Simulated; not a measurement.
**SnTe: response to strain**

Aim: deform SnTe (equal xx and yy strain of -2 %) and compute stress, forces and field gradients with LAPW, PAW and all-electron datasets made for the crystal.

Method: DFT PBE, scalar-relativistic.

**1. Starting point**

The structure is cubic, space group Fm-3m (No. 225). Conventional cell: a = 6.313 Å, b = 6.313 Å, c = 6.313 Å, α = 90.00°, β = 90.00°, γ = 90.00°. Around Sn (site symmetry m-3m) lie 6 Te at 3.16 Å. Te (site symmetry m-3m) is surrounded by 6 Sn at 3.16 Å.

Coordinates:

```
CELL_PARAMETERS angstrom
0.00000 3.15650 3.15650
3.15650 0.00000 3.15650
3.15650 3.15650 0.00000
ATOMIC_POSITIONS crystal
Sn 0.00000 0.00000 0.00000
Te 0.50000 0.50000 0.50000
```

Atoms are numbered in the order of the input: Sn1, Te2.

**2. After the deformation**

Space group Fm-3m before, I4/mmm after.

**3. LAPW, all electrons**

input.yaml reads:

```yaml
crystal:
  lattice:
    - [0.0, 3.09337, 3.1565]
    - [3.09337, 0.0, 3.1565]
    - [3.09337, 3.09337, 0.0]
  atoms:
    - { symbol: Sn, position: [0.0, 0.0, 0.0] }
    - { symbol: Te, position: [0.5, 0.5, 0.5] }
kpoints:
  mp_grid: { grid: [11, 11, 11] }
  band_path:
    path:
      - [0.0, 0.0, 0.0]
      - [0.0, 0.5, 0.5]
      - [0.25, 0.75, 0.5]
      - [0.0, 0.5, 0.0]
      - [0.0, 0.0, 0.0]
      - [0.5, 0.5, 0.0]
      - [0.37005, 0.62995, 0.0]
      - [-0.37005, 0.37005, 0.0]
      - [0.0, 0.0, 0.0]
    npoints: 5
scf:
  occupations: { method: fermi_dirac, width: 0.08 }
hamiltonian:
  xc: pbe
  pseudopotentials: { kind: all_electron, lapw: { basis_error: 0.00025 } }
output:
  forces: true
  stress: true
  eigenvalues: true
```

Launch:

```bash
> dft run input.yaml --threads 1 --pin off --max-ram 3072MiB --backend cpu --events-out ev --progress --plain --runs-dir out
```

Output (excerpt; [...] marks lines left out):

```text
LAPW: plane waves up to 7.733 Å⁻¹, error target 2.5e-4 eV per atom; small_component_spin mean_spin; Sn in spheres of 1.559 Å, 22 of its electrons in bands, Dirac shells []; Te in spheres of 1.534 Å, 24 of its electrons in bands, Dirac shells []
[...]
Pseudopotentials: kind: all_electron
Pseudopotential: Sn, LAPW, valence charge 22, Koelling and Harmon's equation, gaussian nucleus
Pseudopotential: Te, LAPW, valence charge 24, Koelling and Harmon's equation, gaussian nucleus
Functional definition: PBE
[...]
Crystal: 2 atoms, lattice volume = 60.409 Å³
Basis set: ecut = 227.83590670784253 eV, 475 PW (Γ), exchange–correlation at level 2
Bands: 28, of which v1, the nominal top of the filled ones, is band 23 counted from 1 (22 counted from 0)
Symmetry: 16 space group operations
Space group: I4/mmm (ITA 139), of the structure as read, at distance tolerance 3.9e-5 Å
k-points: 126 of 1331
[...]
SCF iter   1: F=—  HF=-352974.344331 eV  |F-HF|=—  |Δ(HF+E_count)|=         —  Δρ=1.24e-2  dr2=1.84e-1  ethr=4.00e-4  ⟨swp⟩=2.8  Hψ=22717  notcnv=0
[...]
SCF iter   6: F=-352974.305805 eV  HF=-352974.305805 eV  |F-HF|=2.96e-8  |Δ(HF+E_count)|=   1.45e-6  Δρ=5.61e-6  dr2=1.21e-8  ethr=1.66e-9  ⟨swp⟩=3.0  Hψ=11158  notcnv=0
[...]
NSCF: frozen V_eff on 41 k-points
SCF converged after 6 iterations
Free energy (F): -352974.305805 eV
[...]
E sigma→0 (E₀):  -352974.304595 eV
Entropy (-TS):   -0.002419 eV (-1.210 meV/atom)
Fermi energy:    12.703408 eV
[...]
--- Forces (eV/Å), atoms counted from 1 ---
  atom   1  Sn     0.00000000     0.00000000     0.00000000
  atom   2  Te    -0.00000000    -0.00000000    -0.00000000
[...]
--- Stress (GPa, compression-positive) ---
        5.270303       0.000000      -0.000000
        0.000000       5.270303      -0.000000
       -0.000000      -0.000000       2.223164
  P = ⅓ Tr σ = 4.2546 GPa (42.546 kbar)
--- Band table (eV; the first three rows and the last of 126) ---
[...]
```

Wall time 40 s (1 thread of Arm Neoverse V1, shared host); peak memory 0.67 GiB.

Read from it: pressure 4.25 GPa; gap 0.16 eV, indirect from N to P–N.

**4. PAW on the default files**

input.yaml reads:

```yaml
crystal:
  lattice:
    - [0.0, 3.09337, 3.1565]
    - [3.09337, 0.0, 3.1565]
    - [3.09337, 3.09337, 0.0]
  atoms:
    - { symbol: Sn, position: [0.0, 0.0, 0.0] }
    - { symbol: Te, position: [0.5, 0.5, 0.5] }
kpoints:
  mp_grid: { grid: [11, 11, 11] }
scf:
  occupations: { method: fermi_dirac, width: 0.08 }
hamiltonian:
  xc: pbe
  pseudopotentials: { kind: paw }
output:
  forces: true
  stress: true
  eigenvalues: true
  efg: { contact_densities: true }
```

Launch:

```bash
> dft run input.yaml --threads 1 --pin off --max-ram 3072MiB --backend cpu --events-out ev --progress --plain --runs-dir out
```

Output (excerpt; [...] marks lines left out):

```text
Sn, Te: output.efg is read without spin–orbit coupling, which moves field gradients at and beside such atoms by some per cent and up to a factor of two; PAW files take it under magnetization.noncollinear and magnetization.spin_orbit
[...]
Pseudopotentials: kind: paw
Pseudopotential: Sn, paw, valence charge 14, recommended cutoff 420 eV (normal)
Pseudopotential: Te, paw, valence charge 16, recommended cutoff 420 eV (normal)
[... 1 set-up line as earlier in the session ...]
[...]
Crystal: 2 atoms, lattice volume = 60.409 Å³
Basis set: ecut = 420 eV, 1211 PW (Γ), exchange–correlation on 60×60×60 points (8 copies of the dense FFT grid, shifted against one another)
Bands: 19, of which v1, the nominal top of the filled ones, is band 15 counted from 1 (14 counted from 0)
[... 2 set-up lines as earlier in the session ...]
k-points: 126 of 1331
[...]
  atom   1  Sn     0.00000000     0.00000000     0.00000000
  atom   2  Te     0.00000000    -0.00000000    -0.00000000
[...]
--- Stress (GPa, compression-positive) ---
        5.268555       0.000000      -0.000000
        0.000000       5.268555      -0.000000
       -0.000000      -0.000000       2.220640
  P = ⅓ Tr σ = 4.2526 GPa (42.526 kbar)
--- PAW observables at the nuclei: V_zz in 10²¹ V/m², potentials from the cell's mean, atoms counted from 1 ---
  atom   1  Sn V_zz =    +2.961853   η = 0.0000   by run symmetry: allowed
            electrostatic potential = -8173.067537 V   contact ρ = 1236470.860545 e/Å³
  atom   2  Te V_zz =    +0.703074   η = 0.0000   by run symmetry: allowed
            electrostatic potential = -8649.177695 V   contact ρ = 1468741.478986 e/Å³
--- Band table (eV; the first three rows and the last of 126) ---
  k-point 0: bands = ["-26.9429", "-26.9397", "-26.9379", "-26.9362", "-26.9362", "-11.6931", "-11.6877", "-11.6851", "-11.6851", "-11.6810", "-2.8437", "5.7010", "7.9151", "7.9151", "8.1375", "13.3276", "13.8310", "13.8310", "14.8455"]
[...]
```

Wall time 9.3 s (1 thread of Arm Neoverse V1, shared host); peak memory 0.46 GiB.

In short: pressure 4.25 GPa; gap on the k mesh 0.38 eV (an odd mesh misses the zone boundary); Vzz Sn1 2.96 (η = 0.00), Te2 0.70 (η = 0.00) (10²¹ V/m²).

**5. Datasets made for this crystal**

input.yaml: that of step 4 with these lines changed.

```diff
@@ -14,3 +14,3 @@
   xc: pbe
-  pseudopotentials: { kind: paw }
+  pseudopotentials: { kind: all_electron, datasets: crystal }
 output:
```

Launch:

```bash
> dft run input.yaml --threads 1 --pin off --max-ram 3072MiB --backend cpu --events-out ev --progress --plain --runs-dir out
```

Output (excerpt; [...] marks lines left out):

```text
[...]
Sn, Te: output.efg is read without spin–orbit coupling, which moves field gradients at and beside such atoms by some per cent and up to a factor of two; PAW files take it under magnetization.noncollinear and magnetization.spin_orbit
[...]
[... 1 set-up line as earlier in the session ...]
Pseudopotential: Sn, paw, valence charge 14, recommended cutoff 240 eV (normal), Koelling and Harmon's equation, gaussian nucleus
Pseudopotential: Te, paw, valence charge 16, recommended cutoff 240 eV (normal), Koelling and Harmon's equation, gaussian nucleus
[... 1 set-up line as earlier in the session ...]
[...]
Crystal: 2 atoms, lattice volume = 60.409 Å³
Basis set: ecut = 240 eV, 531 PW (Γ), exchange–correlation on 48×48×48 points (8 copies of the dense FFT grid, shifted against one another)
Bands: 14, of which v1, the nominal top of the filled ones, is band 10 counted from 1 (9 counted from 0)
[...]
       -0.000000      -0.000000       2.222852
  P = ⅓ Tr σ = 4.2542 GPa (42.542 kbar)
  It holds what live shells' own plane waves past their cutoff add
--- PAW observables at the nuclei: V_zz in 10²¹ V/m², potentials from the cell's mean, atoms counted from 1 ---
  atom   1  Sn V_zz =    +3.011915   η = 0.0000   by run symmetry: allowed
            electrostatic potential = -8173.012983 V   contact ρ = 1236382.934931 e/Å³
  atom   2  Te V_zz =    +0.709759   η = 0.0000   by run symmetry: allowed
            electrostatic potential = -8649.149841 V   contact ρ = 1468582.703875 e/Å³
--- Band table (eV; the first three rows and the last of 126) ---
  k-point 0: bands = ["-9.2503", "-9.2461", "-9.2426", "-9.2426", "-9.2393", "-0.3974", "8.1477", "10.3611", "10.3611", "10.5837", "15.7739", "16.2772", "16.2772", "17.2905"]
[...]
  guard bands above this table: 0 of the run's 14 bands, where the rule asks 2: the bands that hold charge and the lowest empty level above them stay in the table. A level can be missing at the table's top as with no guard band: raise scf.n_extra_bands
```

Run time: 15 s. Hardware: 1 thread of Arm Neoverse V1, shared host; peak memory 0.63 GiB.

Result: pressure 4.25 GPa; gap on the k mesh 0.39 eV (an odd mesh misses the zone boundary); Vzz Sn1 3.01 (η = 0.00), Te2 0.71 (η = 0.00) (10²¹ V/m²).

**6. Stress and forces compared**

Stress (GPa, compression positive):

```csv
method,xx,yy,zz,yz,xz,xy
LAPW,5.27,5.27,2.22,0.00,0.00,0.00
PAW,5.27,5.27,2.22,0.00,0.00,0.00
crystal datasets,5.27,5.27,2.22,0.00,0.00,0.00
```

| method | pressure (GPa) | gap on the k mesh (eV) | Vzz Sn1 (10²¹ V/m²) | Vzz Te2 (10²¹ V/m²) | SCF cycles, all passes |
| --- | --- | --- | --- | --- | --- |
| LAPW | 4.25 | 0.39 | – | – | 6 |
| PAW | 4.25 | 0.38 | 2.96 | 0.70 | 6 |
| crystal datasets | 4.25 | 0.39 | 3.01 | 0.71 | 7 |

**7. Summary of results**

```
                                 quantity                                           value
                                 pressure  LAPW 4.25, PAW 4.25, crystal datasets 4.25 GPa
largest shear or deviatoric stress (LAPW)                                        2.03 GPa
```

In words: The largest part of the stress beyond the pressure is 2.03 GPa in size, in the zz component; the atoms are carried along and not relaxed. No run of the undeformed cell stands beside it, so the pressure holds what the given cell had before the change. PAW: stress within 0.01 GPa of LAPW. Crystal datasets: stress within 0.01 GPa of LAPW. Spin-orbit coupling is left out, though the cell holds Te; in elements this heavy it can shift bands and gaps by tenths of an eV.
